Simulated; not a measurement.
## Molecular dynamics of Cu8Ag7O16, charge -1

Input:

```yaml
accuracy: low
crystal:
  lattice:
    - [-3.039, -5.263702, 0.0]
    - [4.5585, -2.631851, 0.0]
    - [0.0, 0.0, 12.395]
  atoms:
    - { symbol: Cu, position: [0.76297968, 0.51205991, -0.01076701] }
    - { symbol: Cu, position: [0.75951938, 0.52019435, 0.49486491] }
    - { symbol: Ag, position: [0.53931353, 0.39205848, 0.23001544] }
    - { symbol: Ag, position: [0.52892738, 0.69709935, 0.73512522] }
    - { symbol: O, position: [0.49194792, 0.27483749, 0.0635505] }
    - { symbol: O, position: [0.52896816, 0.70135236, 0.56869676] }
    - { symbol: O, position: [0.51012869, 0.38736709, 0.39478124] }
    - { symbol: O, position: [0.50967145, 0.66319188, 0.91257389] }
    - { symbol: Cu, position: [0.44884874, -0.00974427, -0.0233168] }
    - { symbol: Cu, position: [0.48706632, 0.0358132, 0.49280616] }
    - { symbol: Ag, position: [0.17491114, 0.08654852, 0.77162337] }
    - { symbol: O, position: [0.28414025, 0.80122361, 0.07657969] }
    - { symbol: O, position: [0.19276569, 0.17429645, 0.60643201] }
    - { symbol: O, position: [0.24392132, 0.84629226, 0.44380352] }
    - { symbol: O, position: [0.18192764, 0.22882873, 0.94542267] }
    - { symbol: Cu, position: [0.26369353, 0.48038121, 0.02707784] }
    - { symbol: Cu, position: [0.27945704, 0.49669069, 0.49742097] }
    - { symbol: Ag, position: [-0.0070057, 0.31886558, 0.26170874] }
    - { symbol: Ag, position: [-0.0270363, 0.63829804, 0.74144182] }
    - { symbol: O, position: [-0.06935354, 0.25865273, 0.10732467] }
    - { symbol: O, position: [0.0190239, 0.63458522, 0.57183418] }
    - { symbol: O, position: [0.01729508, 0.3609367, 0.41624732] }
    - { symbol: O, position: [0.01931672, 0.72769812, 0.90652644] }
    - { symbol: Cu, position: [-0.02618915, 0.00059098, 0.00603202] }
    - { symbol: Cu, position: [0.00023288, -0.01653537, 0.52864726] }
    - { symbol: Ag, position: [0.84792198, 0.82266701, 0.25434864] }
    - { symbol: Ag, position: [0.71592321, 0.197344, 0.74421465] }
    - { symbol: O, position: [0.80455047, 0.75946881, 0.09364194] }
    - { symbol: O, position: [0.72241252, 0.21985436, 0.57561916] }
    - { symbol: O, position: [0.78829878, 0.82876869, 0.42668068] }
    - { symbol: O, position: [0.69709685, 0.14833566, 0.91726718] }
total_charge: -1
basis:
  ecutwfc: 420.0
kpoints:
  mp_grid: { grid: [2, 2, 1] }
hamiltonian:
  xc: lda
scf:
  occupations: { method: fermi_dirac, width: 0.05 }
  lower_state_search: "off"
md:
  timestep: 1
  n_steps: 260
  ensemble: nve
  temperature: 1920.0
  initial_velocities: maxwell_boltzmann
  seed: 153309
```

Run as:

```bash
$ dft run input.yaml --threads 4 --pin off --max-ram 10240MiB --backend cpu --events-out ev --progress --plain --runs-dir out
```

It goes on from the last frame of an earlier run, with new velocities.

Output, in part (step lines):

```
md step     0: t =     0.00 fs  T =  1920.0 K  F+E_penalty+E_count = -113489.95289023 eV  E_kin = 7.445376 eV  conserved = -113482.50751429 eV  (18 SCF iters)
md step     1: t =     1.00 fs  T =  1891.1 K  F+E_penalty+E_count = -113489.84038220 eV  E_kin = 7.333144 eV  conserved = -113482.50723840 eV  (14 SCF iters)
md step     2: t =     2.00 fs  T =  1855.7 K  F+E_penalty+E_count = -113489.70293611 eV  E_kin = 7.196002 eV  conserved = -113482.50693399 eV  (14 SCF iters)
md step     3: t =     3.00 fs  T =  1815.1 K  F+E_penalty+E_count = -113489.54536183 eV  E_kin = 7.038750 eV  conserved = -113482.50661216 eV  (14 SCF iters)
md step     4: t =     4.00 fs  T =  1770.7 K  F+E_penalty+E_count = -113489.37281720 eV  E_kin = 6.866532 eV  conserved = -113482.50628508 eV  (14 SCF iters)
md step     5: t =     5.00 fs  T =  1723.8 K  F+E_penalty+E_count = -113489.19061313 eV  E_kin = 6.684651 eV  conserved = -113482.50596168 eV  (7 SCF iters)
md step     6: t =     6.00 fs  T =  1675.8 K  F+E_penalty+E_count = -113489.00406413 eV  E_kin = 6.498418 eV  conserved = -113482.50564593 eV  (5 SCF iters)
md step     7: t =     7.00 fs  T =  1628.0 K  F+E_penalty+E_count = -113488.81839211 eV  E_kin = 6.313051 eV  conserved = -113482.50534063 eV  (4 SCF iters)
[... lines left out ...]
```

The steps, from the saved trajectory:

| time (fs) | T (K) | potential energy less start (eV) | conserved less start (meV/atom) |
| --- | --- | --- | --- |
| 0.0 | 1920 | 0.000 | 0.00 |
| 8.0 | 1582 | 1.314 | 0.08 |
| 16.0 | 1383 | 2.087 | 0.09 |
| 24.0 | 1432 | 1.895 | 0.07 |
| 32.0 | 1587 | 1.292 | 0.06 |
| 40.0 | 1695 | 0.871 | 0.01 |
| 48.0 | 1507 | 1.603 | 0.08 |
| 56.0 | 1458 | 1.795 | 0.09 |
| 64.0 | 1639 | 1.091 | 0.03 |
| 72.0 | 1720 | 0.777 | 0.02 |
| 80.0 | 1639 | 1.091 | 0.06 |
| 88.0 | 1696 | 0.870 | 0.07 |
| 96.0 | 1828 | 0.355 | -0.01 |
| 104.0 | 1583 | 1.311 | 0.08 |
| 112.0 | 1434 | 1.886 | 0.08 |
| 120.0 | 1462 | 1.777 | 0.04 |
| 128.0 | 1419 | 1.947 | 0.06 |
| 136.0 | 1331 | 2.286 | 0.04 |
| 144.0 | 1221 | 2.713 | 0.13 |
| 152.0 | 1533 | 1.503 | 0.05 |
| 160.0 | 1790 | 0.505 | 0.00 |
| 168.0 | 1643 | 1.077 | 0.06 |
| 176.0 | 1457 | 1.798 | 0.09 |
| 184.0 | 1457 | 1.796 | 0.06 |
| 192.0 | 1439 | 1.867 | 0.05 |
| 200.0 | 1371 | 2.131 | 0.08 |
| 208.0 | 1433 | 1.891 | 0.04 |
| 216.0 | 1459 | 1.788 | 0.05 |
| 224.0 | 1512 | 1.582 | 0.04 |
| 232.0 | 1511 | 1.585 | 0.02 |
| 240.0 | 1280 | 2.484 | 0.08 |
| 248.0 | 1301 | 2.404 | 0.08 |
| 256.0 | 1487 | 1.678 | -0.03 |

The run went to its last step. The conserved energy stayed within 0.15 meV per atom of its start (net change 0.03 meV per atom), so the integration is sound. A run of 0.26 ps of so small a system gives no equilibrium averages. Limits of this set-up: coarse k mesh, low accuracy level, charged cell in a uniform background, uncorrected.

Mean squared displacements from the first frame to the last, about the centre of mass: Cu 0.56 Å², Ag 0.80 Å², O 0.80 Å².

Last frame:

```xyz
31
Lattice="-3.0390 -5.2637 0.0000 4.5585 -2.6319 0.0000 0.0000 0.0000 12.3950" Properties=species:S:1:pos:R:3
Cu 0.362 -6.015 -0.044
Cu -0.143 -4.724 6.429
Ag 0.245 -2.666 2.842
Ag 1.008 -4.083 9.483
O 0.317 -3.418 0.810
O 1.386 -4.445 7.548
O -0.293 -2.768 5.077
O 2.018 -5.736 10.885
Cu -0.934 -3.154 -0.552
Cu -1.966 -2.414 6.402
Ag -0.250 -1.798 9.022
O 3.042 -4.189 0.637
O -0.040 -1.121 7.028
O 2.316 -3.215 5.387
O 1.119 -1.600 11.306
Cu 2.048 -2.953 0.085
Cu 1.148 -2.351 6.325
Ag 1.897 -0.160 3.081
Ag 2.775 -2.128 9.419
O 1.995 -0.786 1.165
O 2.764 -1.451 7.186
O 1.492 -0.114 5.153
O 3.498 -2.763 11.392
Cu 0.461 -0.445 0.189
Cu -0.346 0.277 5.981
Ag 1.516 -6.242 3.142
Ag -1.857 -5.243 9.545
O 1.216 -7.261 1.229
O -1.115 -3.647 7.615
O 1.142 -5.870 5.139
O -0.111 -4.679 11.154
```

The run took 25 min on 4 threads of Intel(R) Xeon(R) Platinum 8259CL CPU @ 2.50GHz (Skylake/Cascade Lake) (shared host), peak memory 2.1 GiB.
